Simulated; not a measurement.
# GeSbTe3: relaxation and set-up runs, part 3 of 3

Aim: relax GeSbTe3, then run the references that a scan would need.

DFT PBEsol, scalar-relativistic, plane waves, PAW. Earlier steps stand in the parts before.

**4. Reference cell**

input.yaml reads:

```yaml
crystal:
  lattice:
    - [2.0405364332, 1.178104259, 10.0034852194]
    - [-2.0405364332, 1.178104259, 10.0034852194]
    - [0.0, -2.356208518, 10.0034852194]
  atoms:
    - { symbol: Ge, position: [0.5993133519, 0.5993133519, 0.5993133519] }
    - { symbol: Sb, position: [0.3966449876, 0.3966449876, 0.3966449876] }
    - { symbol: Te, position: [0.9976384301, 0.9976384301, 0.9976384301] }
    - { symbol: Te, position: [0.7910654514, 0.7910654514, 0.7910654514] }
    - { symbol: Te, position: [0.215338779, 0.215338779, 0.215338779] }
basis:
  ecutwfc: 420
kpoints:
  mp_grid: { grid: [12, 12, 12] }
hamiltonian:
  xc: pbesol
  pseudopotentials: { kind: paw, paw: { folder: soft_1 } }
scf:
  occupations: { method: gaussian, width: 0.15 }
output:
  forces: true
  stress: true
  eigenvalues: true
  write_density: true
  write_potential: true
  elf: true
  volumetric_format: npy
```

Run with:

```console
> dft run input.yaml --threads 2 --pin off --max-ram 4096MiB --backend cpu --events-out ev --progress --plain --runs-dir out
```

Log:

```text
Warning: <dir> the record states the generating functional pbe (its physics header spells it `PBE`), which answers neither for hamiltonian.xc's functional nor for the pbesol family's — results may be inconsistent (PPs are generated against a specific XC)
Warning: <dir> the record states the generating functional pbe (its physics header spells it `PBE`), which answers neither for hamiltonian.xc's functional nor for the pbesol family's — results may be inconsistent (PPs are generated against a specific XC)
Warning: <dir> the record states the generating functional pbe (its physics header spells it `PBE`), which answers neither for hamiltonian.xc's functional nor for the pbesol family's — results may be inconsistent (PPs are generated against a specific XC)
Warning: RAYON_NUM_THREADS=2 ignored (pool sized by the plan → 2); use --threads N
basis.fft_grid_basis auto: the FFT boxes are laid along the combinations [[1, -1, 0], [0, 1, 0], [0, -1, 1]] of the cell's own vectors, 4.081, 10.277 and 4.081 Å long. The dense box has 30×72×30 points. Along the cell's own vectors, as sized, it would have 72×72×72, 5.76 times as many. Of the 6 symmetry operations that the crystal satisfies within crystal.symmetry.tolerance (time reversal apart; of a slab, those that keep its plane) the dense box along the cell's own vectors carries 6, and the one as laid loses 4 of those. basis.fft_grid_basis: typed keeps the cell's own vectors: state it where this run's energies or levels are differenced outside the engine with another run's, or held beside a run that keeps those vectors. Those combinations have planes normal to reciprocal vector 3, as the cell's own vectors have. Each planar average written beside output.write_density, output.write_potential has a row for each plane of the box: 30. The volumetric files lie along those combinations, not along the cell's own vectors: a cube or XSF file states them, and fields.json those of NumPy files.
Engine: dft, aarch64-unknown-linux-gnu
Pseudopotentials: kind: paw
Pseudopotential: Ge, paw, valence charge 14, recommended cutoff 420 eV (normal), <dir>
Pseudopotential: Sb, paw, valence charge 15, recommended cutoff 420 eV (normal), <dir>
Pseudopotential: Te, paw, valence charge 16, recommended cutoff 420 eV (normal), <dir>
Functional definition: PBEsol
  exchange = pbesol_x
  correlation = pbesol_c
Crystal: 5 atoms, lattice volume = 144.288 Å³
Basis set: ecut = 420 eV, 2787 PW (Γ), FFT grids on a1−a2, a2, −a2+a3, exchange–correlation on 60×144×60 points (8 copies of the dense FFT grid, shifted against one another)
Bands: 47, of which v1, the nominal top of the filled ones, is band 39 counted from 1 (38 counted from 0)
Symmetry: 6 space group operations
Space group: R3m (ITA 160), of the structure as read, at distance tolerance 5.2e-5 Å
k-points: 189 of 1728 (time reversal used)
Non-local potential: Ge, projectors of the file, l = 0: 2, l = 1: 2, l = 2: 3, l = 3: 1
Non-local potential: Sb, projectors of the file, l = 0: 2, l = 1: 2, l = 2: 2, l = 3: 1
Non-local potential: Te, projectors of the file, l = 0: 2, l = 1: 2, l = 2: 2, l = 3: 1
PAW form: soft (Blöchl's): semilocal exchange-correlation on the pseudo side does not see the compensation charge
PAW frozen core: Ge, regenerated for the run's functional, and the local potential with it (the file was generated under x = pbe(κ = 0.804, μ = 0.2195149727645171), c = pbe(β = 0.06672455060314922))
PAW frozen core: Sb, regenerated for the run's functional, and the local potential with it (the file was generated under x = pbe(κ = 0.804, μ = 0.2195149727645171), c = pbe(β = 0.06672455060314922))
PAW frozen core: Te, regenerated for the run's functional, and the local potential with it (the file was generated under x = pbe(κ = 0.804, μ = 0.2195149727645171), c = pbe(β = 0.06672455060314922))
PAW one-centre angular grid: Ge, 590 points (default); XC on 64 Gauss nodes
PAW one-centre angular grid: Sb, 590 points (default); XC on 64 Gauss nodes
PAW one-centre angular grid: Te, 590 points (default); XC on 64 Gauss nodes
Initial density: superposition of atomic densities (chi_scale 0.1, normalization cell, long waves kept (reshape's long-wave potential 0.07 eV rms))
Initial wavefunctions: pseudopotential atomic-orbital guess
Functional: x = pbesol(κ = 0.804, μ = 0.12345679012345678), c = pbesol(β = 0.046)
SCF iter   1: F=—  HF=-31367.007563 eV  |F-HF|=—  |Δ(HF+E_count)|=         —  Δρ=1.50e-2  dr2=1.18e0  ethr=3.10e-3  ⟨swp⟩=10.8  Hψ=40119  notcnv=0
preconditioner: auto → Kerker (q_TF=auto, 2.457 Å⁻¹)  [metal: Δε(μ)=0.013 eV  Ē_g=8.692 eV  σ=0.150 eV  W_gap=0.05  n_scr=42 (ndim 8)  ℏωp=16.1 eV  f_vac=0.004  D(μ)=2.29/eV (n_scr^D=4)]
SCF iter   2: F=—  HF=-31366.932443 eV  |F-HF|=—  |Δ(HF+E_count)|=   7.51e-2  Δρ=9.73e-3  dr2=5.71e-1  ethr=1.53e-3  ⟨swp⟩=1.2  Hψ=10450  notcnv=0  defer=2
SCF iter   3: F=—  HF=-31366.866057 eV  |F-HF|=—  |Δ(HF+E_count)|=   6.64e-2  Δρ=1.89e-3  dr2=1.69e-2  ethr=7.42e-4  ⟨swp⟩=2.0  Hψ=10067  notcnv=0  defer=2
SCF iter   4: F=—  HF=-31366.864810 eV  |F-HF|=—  |Δ(HF+E_count)|=   1.25e-3  Δρ=1.08e-3  dr2=5.33e-3  ethr=2.20e-5  ⟨swp⟩=2.0  Hψ=12293  notcnv=0  defer=151
SCF iter   5: F=—  HF=-31366.863840 eV  |F-HF|=—  |Δ(HF+E_count)|=   9.70e-4  Δρ=4.54e-4  dr2=1.69e-3  ethr=6.92e-6  ⟨swp⟩=2.0  Hψ=11708  notcnv=0  defer=151
SCF iter   6: F=—  HF=-31366.863693 eV  |F-HF|=—  |Δ(HF+E_count)|=   1.47e-4  Δρ=2.58e-4  dr2=2.24e-4  ethr=2.19e-6  ⟨swp⟩=2.1  Hψ=14898  notcnv=0  defer=151
SCF iter   7: F=—  HF=-31366.863641 eV  |F-HF|=—  |Δ(HF+E_count)|=   5.20e-5  Δρ=9.60e-5  dr2=4.66e-5  ethr=2.91e-7  ⟨swp⟩=2.0  Hψ=15796  notcnv=0  defer=151
SCF iter   8: F=—  HF=-31366.863642 eV  |F-HF|=—  |Δ(HF+E_count)|=   5.02e-7  Δρ=3.21e-5  dr2=3.04e-6  ethr=6.05e-8  ⟨swp⟩=2.4  Hψ=12434  notcnv=0  defer=367
SCF iter   9: F=—  HF=-31366.863642 eV  |F-HF|=—  |Δ(HF+E_count)|=   5.79e-7  Δρ=1.10e-5  dr2=3.31e-7  ethr=3.94e-9  ⟨swp⟩=2.0  Hψ=11194  notcnv=0  defer=367
SCF iter  10: F=-31366.863642 eV  HF=-31366.863642 eV  |F-HF|=3.47e-8  |Δ(HF+E_count)|=   2.64e-8  Δρ=3.50e-6  dr2=4.38e-8  ethr=1.30e-10  ⟨swp⟩=17.2  Hψ=70812  notcnv=0
SCF 1 converged in 10 iterations: F = -31366.863642 eV  dr2 = 4.38e-8
SCF converged after 10 iterations
Free energy (F): -31366.863642 eV
Harris-Foulkes:  -31366.863642 eV  (|F-HF|=3.47e-8)
Internal energy: -31366.838349 eV  (E = F + TS)
E sigma→0 (E₀):  -31366.850996 eV
Entropy (-TS):   -0.025293 eV (-5.059 meV/atom)
Fermi energy:    9.545375 eV
--- Per-component energies (eV) ---
  E_band       = -1046.075464
  E_kinetic    = 771.943511
  E_local      = -8438.011830  (includes V_loc(G=0)·N_el)
  E_nonlocal   = 809.196190
  E_hartree    = 4047.998194
  E_xc         = -535.698032
  E_vxc        = -463.629149  (∫ρ·V_xc dr)
  E_paw        = -20211.744177  (= ΣΔE_a)
  E_vpaw       = -1821.572503  (= ΣTr[D̂ρ^β])
  E_aug_tail   = 0.000403  (compensation charges beyond the density's cutoff)
  E_ewald      = -7812.896834
  E_core_change = 2.374227  (= ΣΔE_core)
  E_smearing   = -0.025293  (= −TS)
  E_closure    = -0.000000  (closes the sum)
  Σ components = -31366.863642   (vs F -31366.863642, Δ=0.00e0)
--- Forces (eV/Å), atoms counted from 1 ---
  atom   1  Ge     0.00000000    -0.00000000     0.00401564
  atom   2  Sb     0.00000000     0.00000000     0.00088448
  atom   3  Te     0.00000000     0.00000000    -0.00275407
  atom   4  Te     0.00000000    -0.00000000    -0.00072136
  atom   5  Te     0.00000000     0.00000000    -0.00141451
  max |Σ_I F_I| component: 1.02e-5 eV/Å
--- Stress (GPa, compression-positive) ---
        0.032454       0.000000      -0.000000
        0.000000       0.032454       0.000000
       -0.000000       0.000000      -0.024999
  P = ⅓ Tr σ = 0.0133 GPa (0.133 kbar)
--- Band table (eV; the first three rows and the last of 189) ---
  k-point 0: bands = ["-27.1773", "-27.1681", "-27.1681", "-27.1376", "-27.1376", "-27.1196", "-27.1170", "-27.1170", "-27.1080", "-27.1080", "-27.0772", "-27.0668", "-27.0668", "-27.0336", "-27.0336", "-19.6821", "-19.6763", "-19.6763", "-19.6687", "-19.6687", "-15.0208", "-15.0208", "-15.0176", "-15.0089", "-15.0089", "-3.6838", "-2.6781", "-2.1810", "1.6066", "2.8963", "7.7074", "8.2439", "8.2593", "8.2593", "8.4472", "8.4472", "9.0881", "9.0881", "10.4689", "10.8147", "10.8147", "10.9715", "12.4494", "12.4717", "12.4717", "14.3463", "15.4568"]
  k-point 1: bands = ["-27.1772", "-27.1682", "-27.1682", "-27.1376", "-27.1374", "-27.1195", "-27.1171", "-27.1170", "-27.1080", "-27.1078", "-27.0771", "-27.0669", "-27.0668", "-27.0336", "-27.0334", "-19.6818", "-19.6767", "-19.6763", "-19.6687", "-19.6682", "-15.0212", "-15.0208", "-15.0174", "-15.0089", "-15.0086", "-3.6122", "-2.6198", "-2.1219", "1.5906", "2.8921", "7.0921", "7.4085", "7.9297", "8.2282", "8.5520", "8.7697", "8.9195", "9.1336", "9.8504", "11.1333", "11.3017", "11.6480", "12.2303", "12.4419", "12.7530", "14.3985", "14.9715"]
  k-point 2: bands = ["-27.1769", "-27.1684", "-27.1682", "-27.1375", "-27.1368", "-27.1192", "-27.1173", "-27.1170", "-27.1080", "-27.1073", "-27.0768", "-27.0671", "-27.0669", "-27.0335", "-27.0328", "-19.6811", "-19.6778", "-19.6764", "-19.6688", "-19.6667", "-15.0222", "-15.0208", "-15.0170", "-15.0090", "-15.0080", "-3.3997", "-2.4508", "-1.9512", "1.5124", "2.8382", "6.2740", "6.4928", "7.1486", "7.4968", "8.1368", "8.9325", "8.9582", "9.0086", "9.7769", "11.2680", "11.5547", "11.8273", "12.5544", "12.6570", "13.5642", "13.9950", "15.0958"]
  k-point 188: bands = ["-27.1773", "-27.1682", "-27.1682", "-27.1376", "-27.1376", "-27.1196", "-27.1170", "-27.1170", "-27.1080", "-27.1080", "-27.0772", "-27.0668", "-27.0668", "-27.0336", "-27.0336", "-19.6821", "-19.6763", "-19.6763", "-19.6687", "-19.6687", "-15.0208", "-15.0208", "-15.0176", "-15.0089", "-15.0089", "-3.5187", "-3.1740", "-1.6509", "0.8797", "3.8548", "6.4838", "8.2205", "8.2205", "8.6165", "8.6165", "8.8745", "8.8745", "9.2986", "9.9917", "11.1515", "11.1515", "11.2550", "12.0993", "12.0993", "12.4198", "14.3978", "15.5568"]
```

Run time: 2.9 min. Hardware: 2 threads of Arm Neoverse N1, shared host; peak memory 1 GiB.

Axes a, b and c in the maps are those of this run's conventional cell (a, b, c = 4.081, 4.081, 30.010 Å).

Density in a lattice plane of the grid's cell (edges 4.08 and 30.01 Å, at 0.000 of the third edge), which holds Ge and Sb and Te.

Ten even steps from ' ' (0.02 e/Å³) to '@' (40.59 e/Å³):
```
            
            
            
--          
            
            
            
@@          
            
            
            
--          
            
            
            
..          
            
            
            
==          
```
Columns run along the first of these edges and rows up along the second, over one cell in 6 and 20 even steps from the bottom left corner. Atoms in the plane (fractional): Ge at (0.00, 0.60), Sb at (0.00, 0.40), Te at (0.00, 1.00), Te at (0.00, 0.79), Te at (0.00, 0.22).

ELF in the same plane.

Ten even steps from '0' (0.02) to '9' (0.67):
```
753535
018981
214841
058185
775557
015751
338983
964146
238883
001210
238883
135153
447974
004740
686568
168086
116961
017971
545654
048184
```
Columns run along the first of these edges and rows up along the second, over one cell in 6 and 20 even steps from the bottom left corner. Atoms in the plane (fractional): Ge at (0.00, 0.60), Sb at (0.00, 0.40), Te at (0.00, 1.00), Te at (0.00, 0.79), Te at (0.00, 0.22).

Both are smooth fields of the valence electrons: close to the nuclei they are not physical.

The highest ELF values outside the cores: 0.67 on the Te–Ge line, 1.3 Å from Te; 0.67 beside Te, off the lines to its neighbours, 1.3 Å from Te; 0.64 on the Te–Sb line, 1.3 Å from Te.

**5. Normal modes**

Changes to input.yaml since step 4:

```diff
@@ -21,8 +21,8 @@
 output:
-  forces: true
-  stress: true
   eigenvalues: true
-  write_density: true
-  write_potential: true
-  elf: true
-  volumetric_format: npy
+phonons:
+  method: fd
+  supercell: [1, 1, 1]
+  amplitude: 0.02
+  eigenvectors: true
+  dielectric: false
```

Run with:

```console
> dft run input.yaml --threads 2 --pin off --max-ram 4096MiB --backend cpu --events-out ev --progress --plain --runs-dir out
```

Log:

```text
Warning: <dir> the record states the generating functional pbe (its physics header spells it `PBE`), which answers neither for hamiltonian.xc's functional nor for the pbesol family's — results may be inconsistent (PPs are generated against a specific XC)
Warning: <dir> the record states the generating functional pbe (its physics header spells it `PBE`), which answers neither for hamiltonian.xc's functional nor for the pbesol family's — results may be inconsistent (PPs are generated against a specific XC)
Warning: <dir> the record states the generating functional pbe (its physics header spells it `PBE`), which answers neither for hamiltonian.xc's functional nor for the pbesol family's — results may be inconsistent (PPs are generated against a specific XC)
Warning: RAYON_NUM_THREADS=2 ignored (pool sized by the plan → 2); use --threads N
[... 8 set-up lines as earlier in the session ...]
Crystal: 5 atoms, lattice volume = 144.288 Å³
Basis set: ecut = 420 eV, 2787 PW (Γ), exchange–correlation on 144×144×144 points (8 copies of the dense FFT grid, shifted against one another)
Bands: 47, of which v1, the nominal top of the filled ones, is band 39 counted from 1 (38 counted from 0)
[... 1 set-up line as earlier in the session ...]
k-points: 189 of 1728 (time reversal used)
[... 13 set-up lines as earlier in the session ...]
SCF iter   1: F=—  HF=-31367.007542 eV  |F-HF|=—  |Δ(HF+E_count)|=         —  Δρ=1.50e-2  dr2=1.18e0  ethr=3.10e-3  ⟨swp⟩=10.9  Hψ=40233  notcnv=0
preconditioner: auto → Kerker (q_TF=auto, 2.457 Å⁻¹)  [metal: Δε(μ)=0.013 eV  Ē_g=8.692 eV  σ=0.150 eV  W_gap=0.05  n_scr=42 (ndim 8)  ℏωp=16.1 eV  f_vac=0.004  D(μ)=2.29/eV (n_scr^D=4)]
SCF iter   2: F=—  HF=-31366.932408 eV  |F-HF|=—  |Δ(HF+E_count)|=   7.51e-2  Δρ=9.73e-3  dr2=5.71e-1  ethr=1.53e-3  ⟨swp⟩=1.2  Hψ=10448  notcnv=0  defer=2
SCF iter   3: F=—  HF=-31366.866015 eV  |F-HF|=—  |Δ(HF+E_count)|=   6.64e-2  Δρ=1.89e-3  dr2=1.69e-2  ethr=7.42e-4  ⟨swp⟩=2.0  Hψ=10072  notcnv=0  defer=2
SCF iter   4: F=—  HF=-31366.864775 eV  |F-HF|=—  |Δ(HF+E_count)|=   1.24e-3  Δρ=1.08e-3  dr2=5.34e-3  ethr=2.19e-5  ⟨swp⟩=2.0  Hψ=12299  notcnv=0  defer=151
SCF iter   5: F=—  HF=-31366.863804 eV  |F-HF|=—  |Δ(HF+E_count)|=   9.71e-4  Δρ=4.56e-4  dr2=1.70e-3  ethr=6.93e-6  ⟨swp⟩=2.0  Hψ=11729  notcnv=0  defer=151
SCF iter   6: F=—  HF=-31366.863654 eV  |F-HF|=—  |Δ(HF+E_count)|=   1.49e-4  Δρ=2.61e-4  dr2=2.29e-4  ethr=2.20e-6  ⟨swp⟩=2.1  Hψ=14887  notcnv=0  defer=151
SCF iter   7: F=—  HF=-31366.863601 eV  |F-HF|=—  |Δ(HF+E_count)|=   5.37e-5  Δρ=9.64e-5  dr2=4.73e-5  ethr=2.97e-7  ⟨swp⟩=2.0  Hψ=15796  notcnv=0  defer=151
SCF iter   8: F=—  HF=-31366.863603 eV  |F-HF|=—  |Δ(HF+E_count)|=   2.14e-6  Δρ=3.21e-5  dr2=3.03e-6  ethr=6.14e-8  ⟨swp⟩=2.3  Hψ=11290  notcnv=0  defer=151
SCF iter   9: F=—  HF=-31366.863642 eV  |F-HF|=—  |Δ(HF+E_count)|=   3.92e-5  Δρ=1.07e-5  dr2=3.32e-7  ethr=3.94e-9  ⟨swp⟩=2.0  Hψ=10577  notcnv=0  defer=367
SCF iter  10: F=—  HF=-31366.863642 eV  |F-HF|=—  |Δ(HF+E_count)|=   3.03e-8  Δρ=3.07e-6  dr2=3.20e-8  ethr=4.32e-10  ⟨swp⟩=2.1  Hψ=15752  notcnv=0  defer=367
[... 3 lines left out ...]
SCF 1 converged in 13 iterations: F = -31366.863642 eV  dr2 = 1.67e-10
Symmetry: 2 space group operations
k-points: 476 of 1728 (time reversal used)
[... 2 set-up lines as earlier in the session ...]
[... 2 lines left out ...]
preconditioner: auto → Kerker (q_TF=auto, 2.457 Å⁻¹)  [metal: Δε(μ)=0.008 eV  Ē_g=8.701 eV  σ=0.150 eV  W_gap=0.03  n_scr=42 (ndim 8)  ℏωp=16.1 eV  f_vac=0.007  D(μ)=2.25/eV (n_scr^D=4)]
[... 8 lines left out ...]
SCF 2 converged in 9 iterations: F = -31366.862745 eV  dr2 = 6.54e-11
[... 2 lines left out ...]
preconditioner: auto → Kerker (q_TF=auto, 2.457 Å⁻¹)  [metal: Δε(μ)=0.003 eV  Ē_g=8.689 eV  σ=0.150 eV  W_gap=0.01  n_scr=42 (ndim 8)  ℏωp=16.1 eV  f_vac=0.006  D(μ)=2.25/eV (n_scr^D=4)]
SCF iter   2: F=—  HF=-31366.862815 eV  |F-HF|=—  |Δ(HF+E_count)|=   2.76e-6  Δρ=1.66e-5  dr2=1.96e-7  ethr=7.35e-10  ⟨swp⟩=1.0  Hψ=21424  notcnv=0  defer=495
SCF iter   3: F=—  HF=-31366.862815 eV  |F-HF|=—  |Δ(HF+E_count)|=   1.64e-8  Δρ=1.72e-6  dr2=5.09e-9  ethr=2.55e-10  ⟨swp⟩=2.0  Hψ=37149  notcnv=0  defer=495
SCF iter   4: F=—  HF=-31366.862815 eV  |F-HF|=—  |Δ(HF+E_count)|=  2.95e-10  Δρ=6.18e-7  dr2=1.09e-9  ethr=6.61e-12  ⟨swp⟩=2.0  Hψ=36234  notcnv=0  defer=495
SCF iter   5: F=—  HF=-31366.862815 eV  |F-HF|=—  |Δ(HF+E_count)|=  3.86e-10  Δρ=3.16e-7  dr2=2.73e-10  ethr=1.41e-12  ⟨swp⟩=2.0  Hψ=29988  notcnv=0  defer=495
SCF iter   6: F=-31366.862815 eV  HF=-31366.862815 eV  |F-HF|=1.46e-11  |Δ(HF+E_count)|=  2.18e-11  Δρ=1.24e-7  dr2=4.49e-11  ethr=1.00e-12  ⟨swp⟩=4.8  Hψ=77665  notcnv=0
SCF 3 converged in 6 iterations: F = -31366.862815 eV  dr2 = 4.49e-11
iter 1 solved again at ethr=1.85e-6 eV; its pass at ethr=3.10e-3 eV (dr2=1.42e-3 eV) is discarded
SCF iter   1: F=—  HF=-31366.862802 eV  |F-HF|=—  |Δ(HF+E_count)|=         —  Δρ=3.91e-4  dr2=1.40e-3  ethr=1.85e-6  ⟨swp⟩=2.0  Hψ=94726  notcnv=0  defer=723
preconditioner: auto → Kerker (q_TF=auto, 2.457 Å⁻¹)  [metal: Δε(μ)=0.010 eV  Ē_g=8.696 eV  σ=0.150 eV  W_gap=0.04  n_scr=42 (ndim 8)  ℏωp=16.1 eV  f_vac=0.006  D(μ)=2.25/eV (n_scr^D=4)]
SCF iter   2: F=—  HF=-31366.862705 eV  |F-HF|=—  |Δ(HF+E_count)|=   9.73e-5  Δρ=2.48e-4  dr2=6.71e-4  ethr=1.82e-6  ⟨swp⟩=1.0  Hψ=21409  notcnv=0  defer=723
SCF iter   3: F=—  HF=-31366.862625 eV  |F-HF|=—  |Δ(HF+E_count)|=   8.02e-5  Δρ=7.77e-5  dr2=3.28e-5  ethr=8.71e-7  ⟨swp⟩=1.6  Hψ=22066  notcnv=0  defer=723
SCF iter   4: F=—  HF=-31366.862625 eV  |F-HF|=—  |Δ(HF+E_count)|=   3.60e-7  Δρ=2.63e-5  dr2=3.13e-6  ethr=4.26e-8  ⟨swp⟩=2.0  Hψ=25683  notcnv=0  defer=723
Step cancelled. What follows is not a result of the run: it is the report of the last solve that finished, which converged after 6 SCF iterations.
Free energy (F): -31366.862815 eV
Harris-Foulkes:  -31366.862815 eV  (|F-HF|=1.46e-11)
Internal energy: -31366.837520 eV  (E = F + TS)
E sigma→0 (E₀):  -31366.850167 eV
Entropy (-TS):   -0.025294 eV (-5.059 meV/atom)
Fermi energy:    9.545343 eV
--- Per-component energies (eV) ---
  E_band       = -1046.004136
  E_kinetic    = 771.865885
  E_local      = -8428.708255  (includes V_loc(G=0)·N_el)
  E_nonlocal   = 809.137290
  E_hartree    = 4043.375386
  E_xc         = -535.676073
  E_vxc        = -463.598172  (∫ρ·V_xc dr)
  E_paw        = -20211.676048  (= ΣΔE_a)
  E_vpaw       = -1821.452105  (= ΣTr[D̂ρ^β])
  E_aug_tail   = 0.000403  (compensation charges beyond the density's cutoff)
  E_ewald      = -7817.530334
  E_core_change = 2.374227  (= ΣΔE_core)
  E_smearing   = -0.025294  (= −TS)
  E_closure    = 0.000000  (closes the sum)
  Σ components = -31366.862815   (vs F -31366.862815, Δ=0.00e0)
--- Forces (eV/Å), atoms counted from 1 ---
  atom   1  Ge     0.00000000    -0.04276589    -0.04577242
  atom   2  Sb     0.00000000     0.00866050     0.00377770
  atom   3  Te     0.00000000    -0.01565891    -0.01620740
  atom   4  Te     0.00000000    -0.00874579    -0.00217414
  atom   5  Te     0.00000000     0.05850990     0.06037611
  max |Σ_I F_I| component: 1.96e-7 eV/Å
End of that report.
Error: SIGTERM received: cancelled by the caller after 4 completed SCF iterations
```

Wall time 12 min (2 threads of Arm Neoverse N1, shared host).

It was stopped at the time limit.

**6. Outcome**

What follows sums up all 3 parts. Changes of volume or cell count from the first structure of part 1.

| quantity | value |
| --- | --- |
| relaxed cell (conventional) | a = 4.081 Å, b = 4.081 Å, c = 30.010 Å, α = 90.00°, β = 90.00°, γ = 120.00° |
| space group (0.01 Å) | R3m (No. 160) |
| volume | 28.86 Å³/atom |
| gap on the mesh | none (metal) |

What this shows: The relaxed volume is 4.6 % smaller than at the start. Spin-orbit coupling is left out for Sb, Te.

The cell is layered and no dispersion term is used, so the spacing and stiffness across the layers are uncertain.
